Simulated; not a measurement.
# V3Pt: a listed cell, distorted in several ways, part 2 of 2

Aim: see how energy, forces, stress and gap of V3Pt answer to swapped elements, distortions that keep the symmetry. Nothing is relaxed unless a step says so.

DFT PBEsol, scalar-relativistic, plane waves, PAW.

## 4. A change within the space group

Against the listed cell: strain xx, yy, zz, yz, xz, xy = +2.5, +2.5, +2.5, +0.0, +0.0, +0.0 %.

The input, input.yaml:

```yaml
crystal:
  lattice:
    - [4.01622426, 0.0, 0.0]
    - [0.0, 4.01622426, 0.0]
    - [0.0, 0.0, 4.01622426]
  atoms:
    - { symbol: V, position: [0.0, 0.5, 0.5] }
    - { symbol: V, position: [0.5, 0.0, 0.5] }
    - { symbol: V, position: [0.5, 0.5, 0.0] }
    - { symbol: Pt, position: [0.0, 0.0, 0.0] }
basis:
  ecutwfc: 420
kpoints:
  mp_grid: { grid: [12, 12, 12] }
hamiltonian:
  xc: pbesol
scf:
  occupations: { method: gaussian, width: 0.1 }
output:
  forces: true
  stress: true
  eigenvalues: true
```

Log:

```text
Warning: RAYON_NUM_THREADS=1 ignored (pool sized by the plan → 1); use --threads N
Engine: dft, aarch64-unknown-linux-gnu
Pseudopotentials: kind: paw
Pseudopotential: V, paw, valence charge 13, recommended cutoff 420 eV (normal), V.paw
Pseudopotential: Pt, paw, valence charge 18, recommended cutoff 420 eV (normal), Pt.paw
Functional definition: PBEsol
  exchange = pbesol_x
  correlation = pbesol_c
Crystal: 4 atoms, lattice volume = 64.782 Å³
Basis set: ecut = 420 eV, 1309 PW (Γ), exchange–correlation on 54×54×54 points (8 copies of the dense FFT grid, shifted against one another)
Bands: 35, of which v1, the nominal top of the filled ones, is band 29 counted from 1 (28 counted from 0)
Symmetry: 48 space group operations
Space group: Pm-3m (ITA 221), of the structure as read, at distance tolerance 4.0e-5 Å
k-points: 84 of 1728
Non-local potential: V, projectors of the file, l = 0: 3, l = 1: 2, l = 2: 3, l = 3: 1
Non-local potential: Pt, projectors of the file, l = 0: 3, l = 1: 2, l = 2: 2, l = 3: 1
PAW form: soft (Blöchl's): semilocal exchange-correlation on the pseudo side does not see the compensation charge
PAW frozen core: V, regenerated for the run's functional, and the local potential with it (the file was generated under x = pbe(κ = 0.804, μ = 0.2195149727645171), c = pbe(β = 0.06672455060314922))
PAW frozen core: Pt, regenerated for the run's functional, and the local potential with it (the file was generated under x = pbe(κ = 0.804, μ = 0.2195149727645171), c = pbe(β = 0.06672455060314922))
PAW one-centre angular grid: V, 590 points (default); XC on 64 Gauss nodes
PAW one-centre angular grid: Pt, 590 points (default); XC on 64 Gauss nodes
Initial density: superposition of atomic densities (neutral atoms: chi_scale 0, normalization atom), corrected by the library's trained network
Initial wavefunctions: pseudopotential atomic-orbital guess
Functional: x = pbesol(κ = 0.804, μ = 0.12345679012345678), c = pbesol(β = 0.046)
SCF iter   1: F=—  HF=-21039.613337 eV  |F-HF|=—  |Δ(HF+E_count)|=         —  Δρ=9.45e-3  dr2=4.73e-2  ethr=1.77e-3  ⟨swp⟩=3.7  Hψ=9022  notcnv=0
preconditioner: auto → Kerker (q_TF=auto, 2.671 Å⁻¹)  [metal: Δε(μ)=0.008 eV  Ē_g=3.523 eV  σ=0.100 eV  W_gap=0.04  n_scr=18 (ndim 8)  ℏωp=23.1 eV  f_vac=0.000  D(μ)=8.22/eV (n_scr^D=122)]
SCF iter   2: F=—  HF=-21039.603013 eV  |F-HF|=—  |Δ(HF+E_count)|=   1.03e-2  Δρ=3.25e-3  dr2=6.70e-3  ethr=8.30e-5  ⟨swp⟩=2.5  Hψ=5180  notcnv=0  defer=63
SCF iter   3: F=—  HF=-21039.601413 eV  |F-HF|=—  |Δ(HF+E_count)|=   1.60e-3  Δρ=9.53e-4  dr2=8.06e-4  ethr=1.18e-5  ⟨swp⟩=2.0  Hψ=3819  notcnv=0  defer=63
SCF iter   4: F=—  HF=-21039.601204 eV  |F-HF|=—  |Δ(HF+E_count)|=   2.08e-4  Δρ=2.54e-4  dr2=5.39e-5  ethr=1.41e-6  ⟨swp⟩=2.0  Hψ=3706  notcnv=0  defer=63
SCF iter   5: F=—  HF=-21039.601069 eV  |F-HF|=—  |Δ(HF+E_count)|=   1.35e-4  Δρ=7.90e-5  dr2=3.61e-6  ethr=9.46e-8  ⟨swp⟩=2.0  Hψ=3486  notcnv=0  defer=63
SCF iter   6: F=—  HF=-21039.601068 eV  |F-HF|=—  |Δ(HF+E_count)|=   6.02e-7  Δρ=2.52e-5  dr2=4.01e-7  ethr=6.33e-9  ⟨swp⟩=2.0  Hψ=3505  notcnv=0  defer=63
SCF iter   7: F=-21039.601068 eV  HF=-21039.601068 eV  |F-HF|=1.04e-9  |Δ(HF+E_count)|=   2.54e-8  Δρ=4.47e-6  dr2=7.96e-9  ethr=1.75e-10  ⟨swp⟩=6.2  Hψ=10230  notcnv=0
SCF 1 converged in 7 iterations: F = -21039.601068 eV  dr2 = 7.96e-9
SCF converged after 7 iterations
Free energy (F): -21039.601068 eV
Harris-Foulkes:  -21039.601068 eV  (|F-HF|=1.04e-9)
Internal energy: -21039.559496 eV  (E = F + TS)
E sigma→0 (E₀):  -21039.580282 eV
Entropy (-TS):   -0.041572 eV (-10.393 meV/atom)
Fermi energy:    15.378387 eV
--- Per-component energies (eV) ---
  E_band       = -765.285222
  E_kinetic    = 1627.538156
  E_local      = -4743.300203  (includes V_loc(G=0)·N_el)
  E_nonlocal   = 66.760172
  E_hartree    = 1974.907280
  E_xc         = -642.906934
  E_vxc        = -789.093888  (∫ρ·V_xc dr)
  E_paw        = -12571.451490  (= ΣΔE_a)
  E_vpaw       = -877.005349  (= ΣTr[D̂ρ^β])
  E_aug_tail   = 0.000968  (compensation charges beyond the density's cutoff)
  E_ewald      = -6751.843462
  E_core_change = 0.736019  (= ΣΔE_core)
  E_smearing   = -0.041572  (= −TS)
  E_closure    = -0.000000  (closes the sum)
  Σ components = -21039.601068   (vs F -21039.601068, Δ=0.00e0)
--- Forces (eV/Å), atoms counted from 1 ---
  atom   1  V      0.00000000    -0.00000000    -0.00000000
  atom   2  V      0.00000000    -0.00000000     0.00000000
  atom   3  V     -0.00000000     0.00000000    -0.00000000
  atom   4  Pt     0.00000000    -0.00000000    -0.00000000
  max |Σ_I F_I| component: 7.13e-29 eV/Å
--- Stress (GPa, compression-positive) ---
      -27.838752      -0.000000       0.000000
       -0.000000     -27.838752       0.000000
        0.000000       0.000000     -27.838752
  P = ⅓ Tr σ = -27.8388 GPa (-278.388 kbar)
--- Band table (eV; the first three rows and the last of 84) ---
  k-point 0: bands = ["-83.2759", "-48.6762", "-48.5891", "-48.5891", "-37.3951", "-37.3951", "-37.3951", "-22.7115", "-22.7115", "-22.7115", "-22.5497", "-22.5497", "-22.5497", "-22.3548", "-22.3548", "-22.3548", "7.9424", "10.6704", "10.6704", "11.4183", "11.4183", "11.4183", "12.2640", "14.7677", "14.7677", "14.7677", "15.9381", "15.9381", "17.3445", "17.3445", "17.3445", "17.4483", "17.4483", "17.7038", "17.8231"]
  k-point 1: bands = ["-83.2759", "-48.6749", "-48.5904", "-48.5891", "-37.3951", "-37.3950", "-37.3950", "-22.7085", "-22.7085", "-22.7071", "-22.5507", "-22.5507", "-22.5501", "-22.3605", "-22.3571", "-22.3571", "8.0194", "10.7051", "10.7146", "11.4380", "11.4471", "11.4471", "12.2987", "14.7346", "14.7849", "14.7849", "15.8591", "15.9527", "16.8851", "16.8851", "17.3420", "17.3557", "17.4275", "17.5635", "17.6590"]
  k-point 2: bands = ["-83.2759", "-48.6711", "-48.5942", "-48.5890", "-37.3953", "-37.3950", "-37.3950", "-22.6996", "-22.6996", "-22.6939", "-22.5537", "-22.5537", "-22.5512", "-22.3769", "-22.3635", "-22.3635", "8.2454", "10.8026", "10.8374", "11.4935", "11.5302", "11.5302", "12.3962", "14.6424", "14.8235", "14.8235", "15.5848", "15.9958", "16.2663", "16.2663", "16.8475", "17.2575", "17.3355", "17.3530", "17.4947"]
  k-point 83: bands = ["-83.2758", "-48.6176", "-48.6176", "-48.6176", "-37.3972", "-37.3972", "-37.3972", "-22.7551", "-22.7226", "-22.7226", "-22.7226", "-22.4383", "-22.4383", "-22.4383", "-22.3240", "-22.3240", "10.8270", "10.8270", "10.8270", "11.0689", "12.5962", "12.5962", "14.5451", "14.5451", "14.5451", "15.3365", "15.3365", "15.3365", "15.5459", "15.5459", "15.5459", "15.8548", "17.2576", "17.2576", "17.2576"]
```

Wall time 8.6 s (1 thread of an Arm CPU, shared host); peak memory 0.42 GiB.

## 5. Summary of results

The summary covers parts 1 to 2.

```
step                                         case  energy (meV/atom)  pressure (GPa)  largest force (eV/Å)  gap on the mesh (eV)
                         listed cell, run earlier                  0           -19.2                  0.00                  0.00
   3  one element swapped, cell strained: Pt → Os            timeout                                                            
   4              a change within the space group             +173.2           -27.8                  0.00                  0.00
```

Energies are counted from the listed cell, with the smearing taken to zero. A gap of 0.00 means none on the mesh at this level.

**Reading.** At the listed geometry the pressure is -19.2 GPa and the largest force 0.00 eV/Å: not this functional's equilibrium. No comparable point lies below the listed cell. The runs treat Pt without spin-orbit coupling.
